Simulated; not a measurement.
# H6OSSi2: a spread of methods and bases

Aim: run H6OSSi2 under a spread of inputs, and see what each costs and gives.

Computed with an electronic-structure code, Gaussian basis. Level: the settings change from run to run.

### 1 The molecule

The structure was relaxed beforehand with PBE0-D4 in a triple-zeta def2 set.

SMILES `O[SiH]([SiH3])S`, 10 atoms, charge 0, spin multiplicity 1.

Atoms are counted from 1 here; the program's logs count them from 0.

Bond lengths: O1–Si2 1.647 Å, O1–H5 0.959 Å, Si2–Si3 2.335 Å, Si2–S4 2.148 Å, Si2–H6 1.489 Å, Si3–H7 1.487 Å, Si3–H8 1.487 Å, Si3–H9 1.487 Å, S4–H10 1.343 Å. Angles: Si2–O1–H5 117.6°, O1–Si2–Si3 106.3°, O1–Si2–S4 112.8°, O1–Si2–H6 111.1°, Si3–Si2–S4 108.2°, Si3–Si2–H6 113.2°, S4–Si2–H6 105.3°, Si2–Si3–H7 108.9°, Si2–Si3–H8 109.5°, Si2–Si3–H9 111.0°, H7–Si3–H8 109.1°, H7–Si3–H9 109.1°, H8–Si3–H9 109.2°, Si2–S4–H10 94.5°.

### 2 wPBEh/6-31G*

Set apart from the defaults: charge +1, multiplicity 2, atoms shaken by 0.15 Å, high accuracy.

File in.yaml:

```yaml
crystal:
  periodic: [false, false, false]
  atoms:
    - {symbol: O, position_ang: [-1.951694, 0.339754, -0.126530]}
    - {symbol: Si, position_ang: [-0.384701, 0.695638, -0.050092]}
    - {symbol: Si, position_ang: [0.291680, -1.440755, 0.573269]}
    - {symbol: S, position_ang: [1.127314, 0.484635, -2.090841]}
    - {symbol: H, position_ang: [-2.196713, 1.206574, -0.791196]}
    - {symbol: H, position_ang: [0.333800, 1.964924, 0.845915]}
    - {symbol: H, position_ang: [2.120170, -1.385911, 1.123256]}
    - {symbol: H, position_ang: [0.296951, -2.483444, -0.088426]}
    - {symbol: H, position_ang: [-0.371343, -1.907144, 2.228036]}
    - {symbol: H, position_ang: [0.941059, 2.026630, -2.245557]}
basis:
  gaussian: {orbitals: "6-31G*"}
total_charge: 1
magnetization: {spin_polarized: true, initial_magnetization: 1}
hamiltonian: {xc: {name: wPBEh}}
accuracy: high
```

The run is started by

```sh
$ dft run in.yaml --threads 2 --pin off --events-out ev --progress --plain --max-ram 4352MiB
```

The log of the run:

```text
Functional definition: wPBEh
  name "wPBEh"
  cite "Heyd, Scuseria & Ernzerhof, J. Chem. Phys. 118, 8207 (2003) doi:10.1063/1.1564060"
  cite "Krukau, Vydrov, Izmaylov & Scuseria, J. Chem. Phys. 125, 224106 (2006) doi:10.1063/1.2404663"
  cite "Heyd & Scuseria, J. Chem. Phys. 120, 7274 (2004) doi:10.1063/1.1668634"
  cite "Ernzerhof & Perdew, J. Chem. Phys. 109, 3313 (1998) doi:10.1063/1.476928"
  cite "Perdew, Burke & Ernzerhof, Phys. Rev. Lett. 77, 3865 (1996) doi:10.1103/PhysRevLett.77.3865"
  parent pbe
  parameter a = 0.25
  parameter omega = 0.11/bohr
  exchange = wpbe_x - a*pbe_x_sr(omega) + a*exact_x_sr(omega)
  correlation = pbe_c
1837 factors; integrals over basis functions are off by at most 3.7e-9 eV
122 factors; integrals over basis functions are off by at most 1.7e-9 eV
mean field evaluation 1: about -28699.8259 eV, gradient 5.0e1 eV
mean field evaluation 2: about -28617.0748 eV, gradient 1.2e2 eV
mean field evaluation 4: about -28702.8752 eV, gradient 2.6e1 eV
mean field evaluation 8: about -28709.7617 eV, gradient 3.1e-1 eV
mean field evaluation 16: about -28709.7677 eV, gradient 1.8e-2 eV
mean field evaluation 32: about -28709.7677 eV, gradient 2.2e-6 eV
mean field -28709.76767921 eV, -1055.0645020316 hartree, gradient 8.2e-8 eV, S^2 0.762367; 6 other end points of the search recorded, 0 dependent functions left out
reference -28709.76768328 eV, -1055.0645021810 hartree; 29, 28 occupied and 55, 56 virtual orbitals, 1837 factors
Total energy: -28709.76768328 eV, -1055.0645021810 hartree
```

It took 11 s on 2 threads of AMD EPYC 9B14, shared host; peak memory 0.48 GiB.

⟨S²⟩ 0.762.

### 3 wB97/def2-TZVPD

This run has atoms shaken by 0.08 Å, density fitting with cc-pVTZ-jkfit.

File in.yaml:

```yaml
crystal:
  periodic: [false, false, false]
  atoms:
    - {symbol: O, position_ang: [-1.852505, 0.665384, -0.116329]}
    - {symbol: Si, position_ang: [-0.198035, 0.454562, -0.196483]}
    - {symbol: Si, position_ang: [0.428025, -1.345790, 0.925356]}
    - {symbol: S, position_ang: [0.846535, 0.792739, -1.858694]}
    - {symbol: H, position_ang: [-2.127725, 1.175152, -0.780728]}
    - {symbol: H, position_ang: [0.263429, 1.784968, 0.663007]}
    - {symbol: H, position_ang: [1.982236, -1.383532, 1.121629]}
    - {symbol: H, position_ang: [0.309582, -2.516939, -0.122922]}
    - {symbol: H, position_ang: [-0.372359, -1.682103, 2.086499]}
    - {symbol: H, position_ang: [1.109347, 2.153009, -1.947068]}
basis:
  gaussian: {orbitals: def2-TZVPD, fitting: {mean_field: cc-pVTZ-jkfit}}
hamiltonian: {xc: {name: wB97}}
output: {forces: true}
```

The command is unchanged.

The log of the run, shortened:

```text
Functional definition: wB97
  name "wB97"
  cite "Chai & Head-Gordon, J. Chem. Phys. 128, 084106 (2008) doi:10.1063/1.2834918"
  cite "Becke, J. Chem. Phys. 107, 8554 (1997) doi:10.1063/1.475007"
[...]
  # The coefficients of nought are those of the uniform gas.
[...]
      + integral(e_c_pw_opposite_spin*poly(b97_u_opposite, 1, cos1, cos2, cos3, cos4))
622 factors; integrals over basis functions are off by at most 6.7e-1 eV
622 factors; integrals over basis functions are off by at most 2.1e-2 eV
[...]
mean field -28736.95328137 eV, -1056.0635544836 hartree, gradient 4.0e-5 eV, S^2 0.000000; 0 other end points of the search recorded, 0 dependent functions left out
[...]
reference -28736.95326341 eV, -1056.0635538237 hartree; 29, 29 occupied and 197, 197 virtual orbitals, 622 factors
Total energy: -28736.95326341 eV, -1056.0635538237 hartree
Atom 0 at    -1.852505     0.665384    -0.116329 Å, force     2.195304    -3.728569     3.203809 eV/Å
Atom 1 at    -0.198035     0.454562    -0.196483 Å, force    -1.106170     4.210367     3.930049 eV/Å
Atom 2 at     0.428025    -1.345790     0.925356 Å, force     2.073208    -2.832018    -1.281526 eV/Å
Atom 3 at     0.846535     0.792739    -1.858694 Å, force     1.688649     0.718159    -3.269966 eV/Å
Atom 4 at    -2.127725     1.175152    -0.780728 Å, force    -2.259116     3.282120    -4.063636 eV/Å
Atom 5 at     0.263429     1.784968     0.663007 Å, force    -0.292301    -1.644146    -0.746284 eV/Å
Atom 6 at     1.982236    -1.383532     1.121629 Å, force    -1.352381     0.364218     0.183938 eV/Å
Atom 7 at     0.309582    -2.516939    -0.122922 Å, force    -0.148546     0.826864     0.914471 eV/Å
Atom 8 at    -0.372359    -1.682103     2.086499 Å, force    -0.204653     0.042141     0.524653 eV/Å
Atom 9 at     1.109347     2.153009    -1.947068 Å, force    -0.593994    -1.239137     0.604492 eV/Å
Dipole moment:     0.027296     0.209214    -0.159376 e Å
```

Run time: 8.5 s. Hardware: 2 threads of AMD EPYC 9B14, shared host; peak memory 0.61 GiB.

Largest force 5.865 eV/Å, dipole 1.27 D.

### 4 BCCD(T)/6-31G

This run has multiplicity 3, 4 DIIS vectors, the search for lower states set to full.

File in.yaml:

```yaml
crystal:
  periodic: [false, false, false]
  atoms:
    - {symbol: O, position_ang: [-1.821655, 0.570137, -0.189287]}
    - {symbol: Si, position_ang: [-0.178996, 0.598202, -0.069109]}
    - {symbol: Si, position_ang: [0.444342, -1.442392, 0.879874]}
    - {symbol: S, position_ang: [0.791284, 0.773583, -1.977393]}
    - {symbol: H, position_ang: [-2.238278, 1.234199, -0.742270]}
    - {symbol: H, position_ang: [0.281428, 1.776429, 0.716469]}
    - {symbol: H, position_ang: [1.884193, -1.384081, 1.246572]}
    - {symbol: H, position_ang: [0.239177, -2.533161, -0.109935]}
    - {symbol: H, position_ang: [-0.357748, -1.730866, 2.098236]}
    - {symbol: H, position_ang: [1.039455, 2.086851, -1.850157]}
basis:
  gaussian: {orbitals: 6-31G}
magnetization: {spin_polarized: true, initial_magnetization: 2}
hamiltonian: {xc: {name: HF}}
correlation: {method: bccd_t, diis_vectors: 4}
scf: {lower_state_search: full}
```

The command is unchanged.

The log of the run, shortened:

```text
Functional definition: HF
  name "HF"
  cite "Fock, Z. Phys. 61, 126 (1930) doi:10.1007/BF01340294"
  parent pbe
[...]
687 factors; integrals over basis functions are off by at most 2.8e-4 eV
[...]
mean field -28663.49829235 eV, -1053.3641334268 hartree, gradient 5.0e-6 eV, S^2 2.006912; 15 other end points of the search recorded, 0 dependent functions left out
determinant -28663.49829235 eV, -1053.3641334268 hartree, with singles and doubles -28671.98717881 eV, -1053.6760942502 hartree
determinant -28662.75696333 eV, -1053.3368900879 hartree, with singles and doubles -28671.35257285 eV, -1053.6527729116 hartree
determinant -28662.18059656 eV, -1053.3157089999 hartree, with singles and doubles -28671.15382849 eV, -1053.6454691910 hartree
determinant -28662.12337444 eV, -1053.3136061257 hartree, with singles and doubles -28671.24149662 eV, -1053.6486909353 hartree
determinant -28662.01317864 eV, -1053.3095565046 hartree, with singles and doubles -28670.58871491 eV, -1053.6247016499 hartree
16 core orbitals not correlated: weight in the atoms' cores, before any rotation towards them, 1.000 or more for the frozen orbitals, at most 0.000 for the correlated occupied ones
reference -28663.49829235 eV, -1053.3641334268 hartree; 14, 12 occupied and 30, 32 virtual orbitals, 687 factors
second order -7.31897078 eV of doubles, -0.00000000 eV of singles
cycle   1  -8.48678314 eV  change    2.1e-3 eV  update   1.9e-2
[...]
cycle  17  -8.49136550 eV  change   -8.0e-6 eV  update   2.6e-5
perturbative correction -0.20158364 eV, -0.0074080621 hartree
Total energy: -28672.19124148 eV, -1053.6835934152 hartree
```

It took 22 s on 2 threads of AMD EPYC 9B14, shared host.

⟨S²⟩ 2.007.

### 5 wB97M-V/def2-TZVPP

Set apart from the defaults: charge +1, multiplicity 2, atoms shaken by 0.03 Å.

File in.yaml:

```yaml
crystal:
  periodic: [false, false, false]
  atoms:
    - {symbol: O, position_ang: [-1.801046, 0.595469, -0.174996]}
    - {symbol: Si, position_ang: [-0.201018, 0.615662, -0.019878]}
    - {symbol: Si, position_ang: [0.445082, -1.482430, 0.912983]}
    - {symbol: S, position_ang: [0.857854, 0.750757, -1.992317]}
    - {symbol: H, position_ang: [-2.183431, 1.235515, -0.723953]}
    - {symbol: H, position_ang: [0.290963, 1.727060, 0.691522]}
    - {symbol: H, position_ang: [1.929136, -1.395636, 1.256231]}
    - {symbol: H, position_ang: [0.273774, -2.491676, -0.106830]}
    - {symbol: H, position_ang: [-0.349376, -1.747796, 2.082619]}
    - {symbol: H, position_ang: [1.039442, 2.083227, -1.844998]}
basis:
  gaussian: {orbitals: def2-TZVPP}
total_charge: 1
magnetization: {spin_polarized: true, initial_magnetization: 1}
hamiltonian: {xc: {name: wB97M-V}}
```

Same command.

The log of the run, shortened:

```text
Functional definition: wB97M-V
  name "wB97M-V"
  cite "Mardirossian & Head-Gordon, J. Chem. Phys. 144, 214110 (2016) doi:10.1063/1.4952647"
  cite "Becke, J. Chem. Phys. 107, 8554 (1997) doi:10.1063/1.475007"
  cite "Vydrov & Van Voorhis, J. Chem. Phys. 133, 244103 (2010) doi:10.1063/1.3521275"
  # Of w^i u^j: cxij and so on, Table III.
[...]
  gx(w, u) = 1 - cx + cx01*u + cx10*w
  gss(w, u) = css00 + css04*u^4 + css10*w + css20*w^2 + css43*w^4*u^3
  gos(w, u) = cos00 + cos10*w + (cos20 + cos21*u)*w^2 + (cos60 + cos61*u)*w^6
[...]
      + integral(e_c_pw_mod_opposite_spin*gos(b97_w_opposite, b97_u_opposite)) + vv10(b, c)
1378 factors; their error is unknown
302 factors; integrals over basis functions are off by at most 1.3e-5 eV
[...]
mean field -28726.68365647 eV, -1055.6861527298 hartree, gradient 1.6e-5 eV, S^2 0.755806; 4 other end points of the search recorded, 0 dependent functions left out
reference -28726.68371215 eV, -1055.6861547758 hartree; 29, 28 occupied and 212, 213 virtual orbitals, 1378 factors
Total energy: -28726.68371215 eV, -1055.6861547758 hartree
```

It took 50 s on 2 threads of AMD EPYC 9B14, shared host; peak memory 1.5 GiB.

⟨S²⟩ 0.756.

### 6 PBE-QIDH/def2-TZVPP

Options: multiplicity 3, atoms shaken by 0.15 Å, density fitting with cc-pVTZ-jkfit.

File in.yaml:

```yaml
crystal:
  periodic: [false, false, false]
  atoms:
    - {symbol: O, position_ang: [-1.963039, 0.595014, -0.098254]}
    - {symbol: Si, position_ang: [-0.529078, 0.676481, -0.232187]}
    - {symbol: Si, position_ang: [0.280534, -1.313493, 0.895728]}
    - {symbol: S, position_ang: [0.898308, 1.066972, -2.209708]}
    - {symbol: H, position_ang: [-2.301982, 1.345227, -0.588217]}
    - {symbol: H, position_ang: [0.305957, 1.481018, 1.064858]}
    - {symbol: H, position_ang: [1.940218, -1.113661, 1.006885]}
    - {symbol: H, position_ang: [0.104162, -2.570029, -0.139731]}
    - {symbol: H, position_ang: [-0.395071, -1.780620, 2.194674]}
    - {symbol: H, position_ang: [0.719349, 2.210099, -2.186623]}
basis:
  gaussian: {orbitals: def2-TZVPP, fitting: {mean_field: cc-pVTZ-jkfit}}
magnetization: {spin_polarized: true, initial_magnetization: 2}
hamiltonian: {xc: {name: PBE-QIDH}}
output: {forces: true}
```

The command is unchanged.

The log of the run, shortened:

```text
Functional definition: PBE-QIDH
  name "PBE-QIDH"
  cite "Brémond, Sancho-García, Pérez-Jiménez & Adamo, J. Chem. Phys. 141, 031101 (2014) doi:10.1063/1.4890314"
  cite "Perdew, Burke & Ernzerhof, Phys. Rev. Lett. 77, 3865 (1996) doi:10.1103/PhysRevLett.77.3865"
[...]
622 factors; integrals over basis functions are off by at most 1.3e0 eV
[...]
mean field -28704.81037157 eV, -1054.8823243358 hartree, gradient 2.5e-6 eV, S^2 2.019163; 8 other end points of the search recorded, 0 dependent functions left out
16 core orbitals not correlated: weight in the atoms' cores, before any rotation towards them, 1.000 or more for the frozen orbitals, at most 0.000 for the correlated occupied ones
reference -28704.81038625 eV, -1054.8823248756 hartree; 14, 12 occupied and 211, 213 virtual orbitals, 622 factors
second order -19.88424444 eV of doubles, -0.00000000 eV of singles
[...]
Atom 0 at    -1.963039     0.595014    -0.098254 Å, force   -11.668672     0.116900     0.576958 eV/Å
Atom 1 at    -0.529078     0.676481    -0.232187 Å, force    11.863976     0.227569     3.224665 eV/Å
Atom 2 at     0.280534    -1.313493     0.895728 Å, force     1.607241    -1.272314    -1.847404 eV/Å
Atom 3 at     0.898308     1.066972    -2.209708 Å, force     2.996122    -7.754166    -1.619063 eV/Å
Atom 4 at    -2.301982     1.345227    -0.588217 Å, force    -0.979093    -0.160960     0.298596 eV/Å
Atom 5 at     0.305957     1.481018     1.064858 Å, force    -0.840145    -0.381266    -1.627044 eV/Å
Atom 6 at     1.940218    -1.113661     1.006885 Å, force    -2.323099    -0.357898     0.108900 eV/Å
Atom 7 at     0.104162    -2.570029    -0.139731 Å, force     0.274918     1.269883     1.370666 eV/Å
Atom 8 at    -0.395071    -1.780620     2.194674 Å, force     0.513708     0.555715    -0.712454 eV/Å
Atom 9 at     0.719349     2.210099    -2.186623 Å, force    -1.444956     7.756538     0.226180 eV/Å
Dipole moment:    -0.183292     0.633111    -0.713071 e Å
```

Wall time 40 s (2 threads of AMD EPYC 9B14, shared host); peak memory 1 GiB.

Largest force 12.297 eV/Å, dipole 4.66 D, ⟨S²⟩ 2.019.

[end of part 1 of 2]
